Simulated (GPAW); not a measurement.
A run of GPAW 26.7.0:

The input run.py:

```python
from ase import Atoms
from ase.eos import EquationOfState
from ase.io import Trajectory
from ase.units import GPa
from ase.parallel import parprint
from gpaw import GPAW, PW

atoms = Atoms(['Ir', 'Co'],
              cell=[[1.3242119532, 0.7645341276, 4.1647751762],
                    [-1.3242119532, 0.7645341276, 4.1647751762],
                    [0.0, -1.5290682553, 4.1647751762]],
              scaled_positions=[[0.5, 0.5, 0.5],
                                [0.0, 0.0, 0.0]],
              pbc=True)
atoms.set_initial_magnetic_moments([0.6, 2.0])

traj = Trajectory('eos.traj', 'w')
volumes, energies = [], []
for x in [0.94, 0.96, 0.98, 1.0, 1.02, 1.04, 1.06]:
    a = atoms.copy()
    a.set_cell(atoms.cell * x**(1 / 3), scale_atoms=True)
    calc = GPAW(mode=PW(600),
                xc='MGGA_X_R2SCAN+MGGA_C_R2SCAN',
                kpts={'size': (8, 8, 8), 'gamma': True},
                occupations={'name': 'fermi-dirac', 'width': 0.05},
                nbands=24,
                convergence={'density': 1e-05, 'energy': 1e-05},
                maxiter=150,
                txt=f'eos-{x:.2f}.txt')
    a.calc = calc
    energies.append(a.get_potential_energy(force_consistent=True))
    volumes.append(a.get_volume())
    p = -a.get_stress()[:3].mean() / GPa
    calc.write(f'eos-{x:.2f}.gpw')
    traj.write(a)
    parprint(f'{x:.2f} {volumes[-1]:10.4f} A^3 {energies[-1]:14.6f} eV {p:9.3f} GPa', flush=True)

v0, e0, B = EquationOfState(volumes, energies, eos='birchmurnaghan').fit()
parprint(f'V0 = {v0:.4f} A^3, E0 = {e0:.6f} eV, B0 = {B / GPa:.2f} GPa')
```

Potentials or basis: GPAW PAW data sets (gpaw-data 1.2.1), pw.

Run with:

```bash
$ OMP_NUM_THREADS=1 mpirun -n 4 gpaw python run.py
```

Hardware: 4 MPI ranks on Arm Neoverse V2 (shared host).

Question: How long does it take, and how much memory?

Answer: It took 17 min on 4 MPI ranks on Arm Neoverse V2, on a shared host, peak memory 0.91 GiB a rank. Counts: scf iterations 132, plane waves 809, bands 24, k points 65.
